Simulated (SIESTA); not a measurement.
## Si2Ru under changes of volume

One of the cells (15.292 Å³/atom); the others are scaled copies at fixed shape and fractional positions:

```
Ru Si
1.0
     0.00000    2.84129    2.84129
     2.84129    0.00000    2.84129
     2.84129    2.84129    0.00000
Ru Si
1 2
Direct
  0.00000 0.00000 0.00000
  0.75000 0.75000 0.75000
  0.25000 0.25000 0.25000
```

The cell comes from a database or a generator and needn't be the stable form of this composition.

* Program: SIESTA 5.4.2
* Functional: PBEsol
* Potentials or basis: PseudoDojo 0.4 standard (PBEsol files)
* Basis: DZP (energy shift 0.003 Ry; two zetas on semicore shells)
* Grid cutoff: 800 Ry
* Energy shift: 0.003 Ry
* k mesh: 8 × 8 × 8
* Occupations: fermi-dirac, width 0.05 eV
* Spin: no spin polarisation

```tsv
volume (Å³/atom)	energy over the lowest point (meV/atom)	pressure (GPa)
14.374	17.82	8.8
14.680	4.99	4.7
14.986	0.00	0.7
15.292	2.28	-2.9
15.598	?	?
15.903	25.24	-8.5
16.209	43.88	-10.8
```

Question: What does the run at 15.598 Å³/atom give?

Answer: Energy over the lowest point 10.99 meV/atom; pressure -6.0 GPa.

Worked out: A Birch-Murnaghan fit of order 3 (a polynomial in V^(-2/3)) to the other rows has its minimum at 15.03 Å³/atom with B0 = V·E''(V) = 181 GPa and B' = 5.7. It gives 11.05 meV/atom at 15.598 Å³/atom, against the run's 10.99, and -dE/dV = -6.0 GPa, against -6.0.

Energies are extrapolated to zero smearing.

Caveats: the basis of atomic orbitals isn't converged, which shifts pressures, moduli and gaps.

Time and hardware: 7 timed runs behind this (PBEsol single point; inputs of 3 atoms) needed 88 s to 1.9 min of wall time each (median 1.8 min), on one thread of Arm Neoverse V1. Launch command of the longest: `siesta < Si2Ru.fdf > Si2Ru.out 2>&1`. The hosts were shared with other jobs.
